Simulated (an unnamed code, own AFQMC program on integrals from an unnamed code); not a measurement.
**PdGe+ (doublet): AFQMC on the coupled-cluster ladder, def2-TZVP**

How near does AFQMC come to the top of the ladder for PdGe+ (doublet)?

Method: def2-TZVP, frozen cores; program: unnamed code, Gaussian basis, and an in-house AFQMC program on its integrals; all values are calculated.

To be run: PBE (unrestricted); CCSD(T) on UHF; r2SCAN (unrestricted); PBE0 (unrestricted); B3LYP (unrestricted); CCSDT(Q) on UHF; wB97M-V (unrestricted); B2PLYP (unrestricted); CCSD(T) on UHF; CCSD(T) on UHF; Phaseless AFQMC, CISD trial on UHF; Phaseless AFQMC, single-determinant trial on UHF.

2 further runs of the same task are left out: 2 that didn't finish.

### 1 What is computed

The geometry is a PBE0/def2-TZVP stationary point (not a proven minimum) of the parent state, kept for this charge and spin. No spin-orbit coupling is included. Elements past krypton take def2 core potentials. The filled d shell of Ge may be among the frozen orbitals whatever the setting's name suggests; the logs give the count.

2 atoms, charge 1, spin multiplicity 2.

Atoms are counted from 1 here; the program's logs count them from 0.

Bond lengths: Pd1–Ge2 2.190 Å.

Coordinates:

```
Pd    0.0000    0.0000    0.0000
Ge    0.0000    0.0000    2.1900
```

### 2 PBE (unrestricted)

Input file in.yaml:

```yaml
crystal:
  periodic: [false, false, false]
  atoms:
    - {symbol: Pd, position_ang: [0.000000, 0.000000, 0.000000]}
    - {symbol: Ge, position_ang: [0.000000, 0.000000, 2.190000]}
basis:
  gaussian: {orbitals: def2-TZVP}
total_charge: 1
magnetization: {spin_polarized: true, initial_magnetization: 1}
hamiltonian: {xc: {name: PBE}}
output: {orbitals: {seedname: orbitals}}
```

Run with:

```bash
$ dft run in.yaml --threads 1 --pin off --events-out ev --progress --plain --max-ram 8192MiB --backend cpu
```

The program printed:

```text
Functional definition: PBE
  name "PBE"
  cite "Perdew, Burke & Ernzerhof, Phys. Rev. Lett. 77, 3865 (1996) doi:10.1103/PhysRevLett.77.3865"
  parent pbe
  parameter kappa = 0.804
  parameter beta = 0.06672455060314922
  exchange = pbe_x(kappa = kappa, mu = beta*pi^2/3)
  correlation = pbe_c(beta = beta)
717 factors; their error is unknown
mean field evaluation 1: about -59953.2194 eV, gradient 8.9e1 eV
mean field evaluation 2: about -59328.1019 eV, gradient 2.5e2 eV
mean field evaluation 4: about -59816.2985 eV, gradient 1.5e2 eV
mean field evaluation 8: about -59983.0641 eV, gradient 6.0e0 eV
mean field evaluation 16: about -59983.2251 eV, gradient 1.2e-3 eV
mean field evaluation 32: about -59982.0625 eV, gradient 2.5e-3 eV
mean field evaluation 64: about -59980.2287 eV, gradient 2.3e0 eV
mean field -59983.22509329 eV, -2204.3428640883 hartree, gradient 5.1e-5 eV, S^2 0.753723; 10 other end points of the search recorded, 0 dependent functions left out
reference -59983.22513753 eV, -2204.3428657140 hartree; 25, 24 occupied and 63, 64 virtual orbitals, 717 factors
Total energy: -59983.22513753 eV, -2204.3428657140 hartree
```

It took 11 s on 1 thread of AMD EPYC 7R13 (Zen 3), shared host; peak memory 1.7 GiB.

From the report: ⟨S²⟩ of the determinant 0.754 (pure doublet: 0.75).

### 3 CCSD(T) on UHF

in.yaml, as its differences from that of step 2:

```diff
@@ -9,3 +9,2 @@
 magnetization: {spin_polarized: true, initial_magnetization: 1}
-hamiltonian: {xc: {name: PBE}}
-output: {orbitals: {seedname: orbitals}}
+correlation: {method: ccsd_t, electrons: outside_noble_gas, hamiltonian_folder: ham}
```

Run with:

```bash
$ dft run in.yaml --threads 1 --pin off --events-out ev --progress --plain --max-ram 24576MiB --backend cuda --devices 0, --max-vram 18GiB
```

The program printed, shortened:

```text
Functional definition: HF
  name "HF"
  cite "Fock, Z. Phys. 61, 126 (1930) doi:10.1007/BF01340294"
  parent pbe
[...]
709 factors; integrals over basis functions are off by at most 9.9e-4 eV
[...]
mean field -59923.34844344 eV, -2202.1424377922 hartree, gradient 1.8e-6 eV, S^2 0.838530; 37 other end points of the search recorded, 0 dependent functions left out
determinant -59923.34844344 eV, -2202.1424377922 hartree, with singles and doubles -59933.04368759 eV, -2202.4987314428 hartree
determinant -59923.25108596 eV, -2202.1388599708 hartree, with singles and doubles -59932.88649018 eV, -2202.4929545447 hartree
determinant -59923.23640389 eV, -2202.1383204144 hartree, with singles and doubles -59932.96887314 eV, -2202.4959820625 hartree
determinant -59923.05915361 eV, -2202.1318065868 hartree, with singles and doubles -59932.20357439 eV, -2202.4678578521 hartree
[...]
determinant -59920.74574940 eV, -2202.0467905503 hartree, with singles and doubles -59928.86554884 eV, -2202.3451876759 hartree
determinant -59923.34844344 eV, -2202.1424377922 hartree, with singles and doubles -59933.02151144 eV, -2202.4979164844 hartree
determinant -59923.25108596 eV, -2202.1388599708 hartree, with singles and doubles -59932.99661393 eV, -2202.4970015178 hartree
determinant -59923.23640389 eV, -2202.1383204144 hartree, with singles and doubles -59933.01505992 eV, -2202.4976793952 hartree
18 core orbitals not correlated: weight in the atoms' cores, before any rotation towards them, 1.000 or more for the frozen orbitals, at most 0.000 for the correlated occupied ones
reference -59923.34844344 eV, -2202.1424377922 hartree; 7, 6 occupied and 63, 64 virtual orbitals, 709 factors
second order -10.14972404 eV of doubles, -0.00000000 eV of singles
cycle   1  -9.67306578 eV  change    2.2e-6 eV  update   4.5e-6
perturbative correction -0.58226560 eV, -0.0213978661 hartree
Total energy: -59933.60377483 eV, -2202.5193142691 hartree
```

It took 18 s on 1 × NVIDIA H100 80GB HBM3 with 1 thread of AMD EPYC 7R13 (Zen 3), shared host; peak host memory 1.7 GiB.

From the report: ⟨S²⟩ of the determinant 0.839 (pure doublet: 0.75); correlation -10.2553 eV; T1 0.045; largest double amplitude 0.05.

This run also writes the integrals to the folder ham.

### 4 r2SCAN (unrestricted)

in.yaml, as its differences from that of step 3:

```diff
@@ -9,2 +9,2 @@
 magnetization: {spin_polarized: true, initial_magnetization: 1}
-correlation: {method: ccsd_t, electrons: outside_noble_gas, hamiltonian_folder: ham}
+hamiltonian: {xc: {name: r2SCAN}}
```

Run with:

```bash
$ dft run in.yaml --threads 1 --pin off --events-out ev --progress --plain --max-ram 8192MiB --backend cpu
```

The program printed, shortened:

```text
Functional definition: r2SCAN
  name "r2SCAN"
  cite "Furness, Kaplan, Ning, Perdew & Sun, J. Phys. Chem. Lett. 11, 8208 (2020) doi:10.1021/acs.jpclett.0c02405"
  cite "Furness, Kaplan, Ning, Perdew & Sun, J. Phys. Chem. Lett. 11, 9248 (2020) doi:10.1021/acs.jpclett.0c03077"
  parent r2scan
[...]
717 factors; their error is unknown
[...]
mean field -59991.79735554 eV, -2204.6578889152 hartree, gradient 3.1e-5 eV, S^2 0.761893; 6 other end points of the search recorded, 0 dependent functions left out
reference -59991.79737242 eV, -2204.6578895355 hartree; 25, 24 occupied and 63, 64 virtual orbitals, 717 factors
Total energy: -59991.79737242 eV, -2204.6578895355 hartree
```

Wall time 15 s (1 thread of AMD EPYC 7R13 (Zen 3), shared host); peak memory 1.7 GiB.

From the report: ⟨S²⟩ of the determinant 0.762 (pure doublet: 0.75).

### 5 PBE0 (unrestricted)

in.yaml, as its differences from that of step 4:

```diff
@@ -9,2 +9,3 @@
 magnetization: {spin_polarized: true, initial_magnetization: 1}
-hamiltonian: {xc: {name: r2SCAN}}
+hamiltonian: {xc: {name: PBE0}}
+output: {orbitals: {seedname: orbitals}}
```

Launched as before.

The program printed:

```text
Functional definition: PBE0
  name "PBE0"
  cite "Adamo & Barone, J. Chem. Phys. 110, 6158 (1999) doi:10.1063/1.478522"
  cite "Perdew, Burke & Ernzerhof, Phys. Rev. Lett. 77, 3865 (1996) doi:10.1103/PhysRevLett.77.3865"
  parent pbe
  parameter a = 0.25
  parameter kappa = 0.804
  parameter beta = 0.06672455060314922
  exchange = (1 - a)*pbe_x(kappa = kappa, mu = beta*pi^2/3) + a*exact_x
  correlation = pbe_c(beta = beta)
709 factors; integrals over basis functions are off by at most 9.9e-4 eV
mean field evaluation 1: about -59956.3977 eV, gradient 8.3e1 eV
mean field evaluation 2: about -59387.4457 eV, gradient 2.5e2 eV
mean field evaluation 4: about -59949.9568 eV, gradient 9.1e1 eV
mean field evaluation 8: about -59983.4097 eV, gradient 2.1e-1 eV
mean field evaluation 16: about -59983.4553 eV, gradient 3.1e-3 eV
mean field -59983.45525086 eV, -2204.3513222228 hartree, gradient 1.4e-5 eV, S^2 0.761281; 1 other end points of the search recorded, 0 dependent functions left out
reference -59983.45528452 eV, -2204.3513234598 hartree; 25, 24 occupied and 63, 64 virtual orbitals, 709 factors
Total energy: -59983.45528452 eV, -2204.3513234598 hartree
```

Wall time 3.6 s (1 thread of AMD EPYC 7R13 (Zen 3), shared host); peak memory 1.7 GiB.

From the report: ⟨S²⟩ of the determinant 0.761 (pure doublet: 0.75).

### 6 B3LYP (unrestricted)

in.yaml, as its differences from that of step 5:

```diff
@@ -9,3 +9,2 @@
 magnetization: {spin_polarized: true, initial_magnetization: 1}
-hamiltonian: {xc: {name: PBE0}}
-output: {orbitals: {seedname: orbitals}}
+hamiltonian: {xc: {name: B3LYP}}
```

The command is unchanged.

The program printed, shortened:

```text
Functional definition: B3LYP
  name "B3LYP"
  cite "Stephens, Devlin, Chabalowski & Frisch, J. Phys. Chem. 98, 11623 (1994) doi:10.1021/j100096a001"
  cite "Becke, Phys. Rev. A 38, 3098 (1988) doi:10.1103/PhysRevA.38.3098"
  cite "Lee, Yang & Parr, Phys. Rev. B 37, 785 (1988) doi:10.1103/PhysRevB.37.785"
  cite "Vosko, Wilk & Nusair, Can. J. Phys. 58, 1200 (1980) doi:10.1139/p80-159"
[...]
709 factors; integrals over basis functions are off by at most 9.9e-4 eV
[...]
mean field -59993.44107854 eV, -2204.7182946215 hartree, gradient 8.6e-6 eV, S^2 0.755882; 1 other end points of the search recorded, 0 dependent functions left out
reference -59993.44128257 eV, -2204.7183021195 hartree; 25, 24 occupied and 63, 64 virtual orbitals, 709 factors
Total energy: -59993.44128257 eV, -2204.7183021195 hartree
```

Wall time 3.9 s (1 thread of AMD EPYC 7R13 (Zen 3), shared host); peak memory 1.7 GiB.

From the report: ⟨S²⟩ of the determinant 0.756 (pure doublet: 0.75).

### 7 CCSDT(Q) on UHF

in.yaml, as its differences from that of step 6:

```diff
@@ -9,2 +9,2 @@
 magnetization: {spin_polarized: true, initial_magnetization: 1}
-hamiltonian: {xc: {name: B3LYP}}
+correlation: {method: ccsdt_q, electrons: outside_noble_gas}
```

Run with:

```bash
$ dft run in.yaml --threads 1 --pin off --events-out ev --progress --plain --max-ram 24576MiB --backend cuda --devices 0, --max-vram 18GiB
```

The program printed, shortened:

```text
Functional definition: HF
  name "HF"
  cite "Fock, Z. Phys. 61, 126 (1930) doi:10.1007/BF01340294"
  parent pbe
[...]
1194 factors; integrals over basis functions are off by at most 2.3e-7 eV
[...]
mean field -59923.34853697 eV, -2202.1424412291 hartree, gradient 2.6e-6 eV, S^2 0.838531; 39 other end points of the search recorded, 0 dependent functions left out
determinant -59923.34853697 eV, -2202.1424412291 hartree, with singles and doubles -59933.04374091 eV, -2202.4987334023 hartree
determinant -59923.25117340 eV, -2202.1388631839 hartree, with singles and doubles -59932.88667070 eV, -2202.4929611785 hartree
determinant -59923.23649365 eV, -2202.1383237131 hartree, with singles and doubles -59932.96903885 eV, -2202.4959881523 hartree
determinant -59923.05924330 eV, -2202.1318098828 hartree, with singles and doubles -59932.20366582 eV, -2202.4678612120 hartree
[...]
determinant -59923.34853697 eV, -2202.1424412291 hartree, with singles and doubles -59933.02159265 eV, -2202.4979194687 hartree
determinant -59923.25117340 eV, -2202.1388631839 hartree, with singles and doubles -59932.99669231 eV, -2202.4970043981 hartree
determinant -59923.23649365 eV, -2202.1383237131 hartree, with singles and doubles -59933.01513877 eV, -2202.4976822930 hartree
18 core orbitals not correlated: weight in the atoms' cores, before any rotation towards them, 1.000 or more for the frozen orbitals, at most 0.000 for the correlated occupied ones
reference -59923.34853697 eV, -2202.1424412291 hartree; 7, 6 occupied and 63, 64 virtual orbitals, 1194 factors
second order -10.14971448 eV of doubles, -0.00000000 eV of singles
cycle   1  -9.00243120 eV  change     1.1e0 eV  update   2.1e-1
[...]
cycle  28  -10.26142443 eV  change    7.4e-7 eV  update   6.9e-7
perturbative correction -0.06038317 eV, -0.0022190407 hartree
Total energy: -59933.67034457 eV, -2202.5217606621 hartree
```

Wall time 22 s (1 × NVIDIA H100 80GB HBM3 with 1 thread of AMD EPYC 7R13 (Zen 3), shared host); peak host memory 1.7 GiB.

From the report: ⟨S²⟩ of the determinant 0.839 (pure doublet: 0.75); correlation -10.3218 eV; T1 0.052; largest double amplitude 0.07.

### 8 wB97M-V (unrestricted)

in.yaml, as its differences from that of step 7:

```diff
@@ -9,2 +9,3 @@
 magnetization: {spin_polarized: true, initial_magnetization: 1}
-correlation: {method: ccsdt_q, electrons: outside_noble_gas}
+hamiltonian: {xc: {name: wB97M-V}}
+output: {orbitals: {seedname: orbitals}}
```

Run with:

```bash
$ dft run in.yaml --threads 1 --pin off --events-out ev --progress --plain --max-ram 8192MiB --backend cpu
```

The program printed, shortened:

```text
Functional definition: wB97M-V
  name "wB97M-V"
  cite "Mardirossian & Head-Gordon, J. Chem. Phys. 144, 214110 (2016) doi:10.1063/1.4952647"
  cite "Becke, J. Chem. Phys. 107, 8554 (1997) doi:10.1063/1.475007"
  cite "Vydrov & Van Voorhis, J. Chem. Phys. 133, 244103 (2010) doi:10.1063/1.3521275"
  # Of w^i u^j: cxij and so on, Table III.
[...]
  gx(w, u) = 1 - cx + cx01*u + cx10*w
  gss(w, u) = css00 + css04*u^4 + css10*w + css20*w^2 + css43*w^4*u^3
  gos(w, u) = cos00 + cos10*w + (cos20 + cos21*u)*w^2 + (cos60 + cos61*u)*w^6
[...]
      + integral(e_c_pw_mod_opposite_spin*gos(b97_w_opposite, b97_u_opposite)) + vv10(b, c)
709 factors; integrals over basis functions are off by at most 9.9e-4 eV
142 factors; integrals over basis functions are off by at most 7.9e-5 eV
[...]
mean field -59985.67866624 eV, -2204.4330312309 hartree, gradient 2.6e-5 eV, S^2 0.760469; 1 other end points of the search recorded, 0 dependent functions left out
reference -59985.67871274 eV, -2204.4330329399 hartree; 25, 24 occupied and 63, 64 virtual orbitals, 709 factors
Total energy: -59985.67871274 eV, -2204.4330329399 hartree
```

It took 18 s on 1 thread of AMD EPYC 7R13 (Zen 3), shared host; peak memory 1.7 GiB.

From the report: ⟨S²⟩ of the determinant 0.760 (pure doublet: 0.75).

### 9 B2PLYP (unrestricted)

in.yaml, as its differences from that of step 8:

```diff
@@ -9,3 +9,3 @@
 magnetization: {spin_polarized: true, initial_magnetization: 1}
-hamiltonian: {xc: {name: wB97M-V}}
-output: {orbitals: {seedname: orbitals}}
+hamiltonian: {xc: {name: B2PLYP}}
+correlation: {electrons: outside_noble_gas}
```

The command is unchanged.

The program printed, shortened:

```text
Functional definition: B2PLYP
  name "B2PLYP"
  cite "Grimme, J. Chem. Phys. 124, 034108 (2006) doi:10.1063/1.2148954"
  cite "Becke, Phys. Rev. A 38, 3098 (1988) doi:10.1103/PhysRevA.38.3098"
  cite "Lee, Yang & Parr, Phys. Rev. B 37, 785 (1988) doi:10.1103/PhysRevB.37.785"
[...]
709 factors; integrals over basis functions are off by at most 9.9e-4 eV
[...]
mean field -59970.85606972 eV, -2203.8883108559 hartree, gradient 6.7e-6 eV, S^2 0.771443; 2 other end points of the search recorded, 0 dependent functions left out
18 core orbitals not correlated: weight in the atoms' cores, before any rotation towards them, 0.999 or more for the frozen orbitals, at most 0.000 for the correlated occupied ones
reference -59970.85619797 eV, -2203.8883155691 hartree; 7, 6 occupied and 63, 64 virtual orbitals, 709 factors
second order -13.10286432 eV of doubles, -0.00000000 eV of singles
Total energy: -59974.39397134 eV, -2204.0183263424 hartree
```

Wall time 7.5 s (1 thread of AMD EPYC 7R13 (Zen 3), shared host); peak memory 1.7 GiB.

From the report: ⟨S²⟩ of the determinant 0.771 (pure doublet: 0.75).

### 10 CCSD(T) on UHF

Input file in.yaml:

```yaml
crystal:
  periodic: [false, false, false]
  atoms:
    - {symbol: Pd, position_ang: [0.000000, 0.000000, 0.000000]}
    - {symbol: Ge, position_ang: [0.000000, 0.000000, 2.190000]}
basis:
  gaussian: {orbitals: def2-TZVPP}
total_charge: 1
magnetization: {spin_polarized: true, initial_magnetization: 1}
correlation: {method: ccsd_t, electrons: outside_noble_gas}
```

Run with:

```bash
$ dft run in.yaml --threads 1 --pin off --events-out ev --progress --plain --max-ram 24576MiB --backend cuda --devices 0, --max-vram 18GiB
```

The program printed, shortened:

```text
Functional definition: HF
  name "HF"
  cite "Fock, Z. Phys. 61, 126 (1930) doi:10.1007/BF01340294"
  parent pbe
[...]
731 factors; integrals over basis functions are off by at most 1.1e-3 eV
[...]
mean field -59923.37483316 eV, -2202.1434075965 hartree, gradient 3.5e-6 eV, S^2 0.844574; 39 other end points of the search recorded, 0 dependent functions left out
determinant -59923.37483316 eV, -2202.1434075965 hartree, with singles and doubles -59934.98636773 eV, -2202.5701236211 hartree
determinant -59923.29437213 eV, -2202.1404507081 hartree, with singles and doubles -59934.78494443 eV, -2202.5627214516 hartree
determinant -59923.26763667 eV, -2202.1394681981 hartree, with singles and doubles -59934.91632975 eV, -2202.5675497730 hartree
determinant -59923.10482700 eV, -2202.1334850530 hartree, with singles and doubles -59934.08985464 eV, -2202.5371773727 hartree
[...]
determinant -59920.82569148 eV, -2202.0497283676 hartree, with singles and doubles -59930.73339409 eV, -2202.4138297228 hartree
determinant -59923.37483316 eV, -2202.1434075965 hartree, with singles and doubles -59934.93340488 eV, -2202.5681772724 hartree
determinant -59923.29437213 eV, -2202.1404507081 hartree, with singles and doubles -59934.88949063 eV, -2202.5665634536 hartree
determinant -59923.26763667 eV, -2202.1394681981 hartree, with singles and doubles -59934.92358436 eV, -2202.5678163750 hartree
18 core orbitals not correlated: weight in the atoms' cores, before any rotation towards them, 1.000 or more for the frozen orbitals, at most 0.000 for the correlated occupied ones
reference -59923.37483316 eV, -2202.1434075965 hartree; 7, 6 occupied and 79, 80 virtual orbitals, 731 factors
second order -12.44951982 eV of doubles, -0.00000000 eV of singles
cycle   1  -11.55857185 eV  change   -1.3e-7 eV  update   4.3e-6
perturbative correction -0.77179921 eV, -0.0283630978 hartree
Total energy: -59935.70520422 eV, -2202.5965403749 hartree
```

It took 24 s on 1 × NVIDIA H100 80GB HBM3 with 1 thread of AMD EPYC 7R13 (Zen 3), shared host; peak host memory 1.7 GiB.

From the report: ⟨S²⟩ of the determinant 0.845 (pure doublet: 0.75); correlation -12.3304 eV; T1 0.042; largest double amplitude 0.05.

### 11 CCSD(T) on UHF

in.yaml, as its differences from that of step 10:

```diff
@@ -6,3 +6,3 @@
 basis:
-  gaussian: {orbitals: def2-TZVPP}
+  gaussian: {orbitals: "def2-QZVPP.json"}
 total_charge: 1
```

Launched as before.

The program printed, shortened:

```text
Functional definition: HF
  name "HF"
  cite "Fock, Z. Phys. 61, 126 (1930) doi:10.1007/BF01340294"
  parent pbe
[...]
1214 factors; integrals over basis functions are off by at most 1.1e-3 eV
[...]
mean field -59924.55859981 eV, -2202.1869102184 hartree, gradient 2.4e-6 eV, S^2 0.854249; 34 other end points of the search recorded, 0 dependent functions left out
determinant -59924.55859981 eV, -2202.1869102184 hartree, with singles and doubles -59936.98970786 eV, -2202.6437450129 hartree
determinant -59924.48751696 eV, -2202.1842979717 hartree, with singles and doubles -59936.77110452 eV, -2202.6357114884 hartree
determinant -59924.45240867 eV, -2202.1830077660 hartree, with singles and doubles -59936.91239172 eV, -2202.6409036975 hartree
determinant -59924.29853899 eV, -2202.1773531596 hartree, with singles and doubles -59936.06608779 eV, -2202.6098026017 hartree
[...]
determinant -59922.25810432 eV, -2202.1023685685 hartree, with singles and doubles -59932.85056896 eV, -2202.4916344640 hartree
determinant -59924.55859981 eV, -2202.1869102184 hartree, with singles and doubles -59936.84175621 eV, -2202.6383078903 hartree
determinant -59924.48751696 eV, -2202.1842979717 hartree, with singles and doubles -59936.78886877 eV, -2202.6363643126 hartree
determinant -59924.45240867 eV, -2202.1830077660 hartree, with singles and doubles -59936.83057482 eV, -2202.6378969818 hartree
18 core orbitals not correlated: weight in the atoms' cores, before any rotation towards them, 1.000 or more for the frozen orbitals, at most 0.000 for the correlated occupied ones
reference -59924.55859981 eV, -2202.1869102184 hartree; 7, 6 occupied and 152, 153 virtual orbitals, 1214 factors
second order -13.35007937 eV of doubles, -0.00000000 eV of singles
cycle   1  -12.28315504 eV  change    1.4e-6 eV  update   3.0e-6
perturbative correction -0.90518084 eV, -0.0332647822 hartree
Total energy: -59937.74693569 eV, -2202.6715726225 hartree
```

It took 43 s on 1 × NVIDIA H100 80GB HBM3 with 1 thread of AMD EPYC 7R13 (Zen 3), shared host; peak host memory 1.7 GiB.

From the report: ⟨S²⟩ of the determinant 0.854 (pure doublet: 0.75); correlation -13.1883 eV; T1 0.043; largest double amplitude 0.05.

(Continued in part 2 of 2.)
